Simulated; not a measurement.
**ScAl3: properties at the relaxed cell**

Aim: for ScAl3, measure the bulk modulus from energies at several volumes.

Program: an electronic-structure code. Level of theory: DFT PBE, scalar-relativistic, plane waves, PAW. These are calculated values, not measurements.

1 further run of the same task is left out (set aside as unsound or not needed).

## 1. Starting point

The structure is cubic, space group Pm-3m (No. 221). The conventional cell has a = 4.105 Å, b = 4.105 Å, c = 4.105 Å, α = 90.00°, β = 90.00°, γ = 90.00°. Sc (site symmetry m-3m) has 12 Al at 2.90 Å as nearest neighbours. Around Al (site symmetry 4/mmm) lie 4 Sc at 2.90 Å and 8 Al at 2.90 Å.

Structure file:

```xyz
4
Lattice="4.1053 0.0000 0.0000 0.0000 4.1053 0.0000 0.0000 0.0000 4.1053" Properties=species:S:1:pos:R:3 pbc="T T T"
Sc    0.0000    0.0000    0.0000
Al    2.0527    0.0000    2.0527
Al    0.0000    2.0527    2.0527
Al    2.0527    2.0527    0.0000
```

It goes back to an entry of the Materials Project.

This cell was relaxed beforehand with the same method: volume 17.30 Å³/atom, gap on the mesh none (metal).

## 2. Volume × 0.97

File input.yaml:

```yaml
crystal:
  lattice:
    - [4.0638597744, 0.0, 0.0]
    - [0.0, 4.0638597744, 0.0]
    - [0.0, 0.0, 4.0638597744]
  atoms:
    - { symbol: Sc, position: [0.0, 0.0, 0.0] }
    - { symbol: Al, position: [0.5, 0.0, 0.5] }
    - { symbol: Al, position: [0.0, 0.5, 0.5] }
    - { symbol: Al, position: [0.5, 0.5, 0.0] }
basis:
  ecutwfc: 420
kpoints:
  mp_grid: { grid: [10, 10, 10] }
hamiltonian:
  xc: pbe
scf:
  occupations: { method: gaussian, width: 0.1 }
output:
  forces: true
  stress: true
  eigenvalues: true
```

Launch:

```console
$ dft run input.yaml --threads 1 --pin off --max-ram 2560MiB --backend cpu --events-out ev --progress --plain --runs-dir out
```

## 3. The cell scaled to 1.03 of its volume

input.yaml: that of step 2 with these lines changed.

```diff
@@ -2,5 +2,5 @@
   lattice:
-    - [4.0638597744, 0.0, 0.0]
-    - [0.0, 4.0638597744, 0.0]
-    - [0.0, 0.0, 4.0638597744]
+    - [4.1459800768, 0.0, 0.0]
+    - [0.0, 4.1459800768, 0.0]
+    - [0.0, 0.0, 4.1459800768]
   atoms:
```

## 4. Volume × 0.94

input.yaml: that of step 3 with these lines changed.

```diff
@@ -2,5 +2,5 @@
   lattice:
-    - [4.1459800768, 0.0, 0.0]
-    - [0.0, 4.1459800768, 0.0]
-    - [0.0, 0.0, 4.1459800768]
+    - [4.0215248231, 0.0, 0.0]
+    - [0.0, 4.0215248231, 0.0]
+    - [0.0, 0.0, 4.0215248231]
   atoms:
```

## 5. The cell scaled to 1.06 of its volume

input.yaml: that of step 4 with these lines changed.

```diff
@@ -2,5 +2,5 @@
   lattice:
-    - [4.0215248231, 0.0, 0.0]
-    - [0.0, 4.0215248231, 0.0]
-    - [0.0, 0.0, 4.0215248231]
+    - [4.1858477155, 0.0, 0.0]
+    - [0.0, 4.1858477155, 0.0]
+    - [0.0, 0.0, 4.1858477155]
   atoms:
```

## 6. Point at V/V0 = 0.91

input.yaml: that of step 5 with these lines changed.

```diff
@@ -2,5 +2,5 @@
   lattice:
-    - [4.1858477155, 0.0, 0.0]
-    - [0.0, 4.1858477155, 0.0]
-    - [0.0, 0.0, 4.1858477155]
+    - [3.9782792691, 0.0, 0.0]
+    - [0.0, 3.9782792691, 0.0]
+    - [0.0, 0.0, 3.9782792691]
   atoms:
```

## 7. Point at V/V0 = 1.10

input.yaml: that of step 6 with these lines changed.

```diff
@@ -2,5 +2,5 @@
   lattice:
-    - [3.9782792691, 0.0, 0.0]
-    - [0.0, 3.9782792691, 0.0]
-    - [0.0, 0.0, 3.9782792691]
+    - [4.2378511412, 0.0, 0.0]
+    - [0.0, 4.2378511412, 0.0]
+    - [0.0, 0.0, 4.2378511412]
   atoms:
```

## 8. The cell scaled to 0.88 of its volume

input.yaml: that of step 7 with these lines changed.

```diff
@@ -2,5 +2,5 @@
   lattice:
-    - [4.2378511412, 0.0, 0.0]
-    - [0.0, 4.2378511412, 0.0]
-    - [0.0, 0.0, 4.2378511412]
+    - [3.9340725071, 0.0, 0.0]
+    - [0.0, 3.9340725071, 0.0]
+    - [0.0, 0.0, 3.9340725071]
   atoms:
```

(Steps that only read results are left out.)

What does the calculation give? Wanted: equilibrium volume of the fit; bulk modulus.

The runs gave:

```
                     quantity          value
equilibrium volume of the fit  17.29 Å³/atom
                 bulk modulus         86 GPa
      its pressure derivative            4.2
```

**Reading.** The fit puts the minimum at 17.29 Å³/atom with B = 86 GPa and B' = 4.2. Against the measured bulk modulus of ScAl3, 91.5 GPa (298 K; quoted in “A Combined Experimental and First-Principles Based Assessment of Finite-Temperature Thermodynamic Properties of Intermetallic Al3Sc”, 2021, pmc:8067998), the calculated 86 GPa is off by -5.7 %. The calculation is for zero temperature.

**Sources of the measured values.**

Q: What is the lattice constant?
A: It is 4.103 Å at room temperature, a value quoted from earlier work [1]. Thermal expansion and zero-point motion make it larger than the static-lattice value, by roughly 0.02 Å.

Q: How stiff is the compound?
A: The bulk modulus is 91.5 ± 1.1 GPa at 298 K, quoted from earlier work on polycrystalline material with slightly more than 25% Sc [1].

Q: How does it expand on heating?
A: Dilatometry on a cast ingot homogenized at 1273 K gives a linear coefficient rising from about 1.55 × 10⁻⁵ /K at 400 K to 2.1 × 10⁻⁵ /K at 1173 K, with fluctuations in the data points [1]. Earlier measurements quoted there gave a constant coefficient from 298 to 1173 K [1].

Q: What is the enthalpy of formation?
A: From the elements at 300 K it is −0.451 eV/atom, also quoted from earlier work [1].

Q: What does the low-temperature heat capacity show?
A: A linear fit of C_P/T against T² gives an electronic coefficient of 1.04 mJ/(mol K²), apparently per mole of atoms rather than of formula units and with electron–phonon enhancement included, for a polycrystalline ingot with under 1% Al₂Sc inclusions [2].

Sources

[1] "A Combined Experimental and First-Principles Based Assessment of Finite-Temperature Thermodynamic Properties of Intermetallic Al3Sc" (2021, doi:10.3390/ma14081837)
[2] "Low temperature features in the heat capacity of unary metals and intermetallics for the example of bulk aluminum and Al$_3$Sc" (2017, arXiv:1701.06999)

From “A Combined Experimental and First-Principles Based Assessment of Finite-Temperature Thermodynamic Properties of Intermetallic Al3Sc”, 2021, pmc:8067998, for a bulk crystal of ScAl3 at 298 K: bulk modulus 91.5 ± 1.1 GPa.

Wall-clock times with 4 atoms in the input, where recorded: PBE single point (7 runs), 2.8 to 4.3 s each; PBE cell relaxation, 15 s. They ran on one thread of AMD EPYC 7R43 (Zen 3). The times give a sense of scale, and aren't a controlled comparison. The hosts were shared with other jobs. The program was a development build.
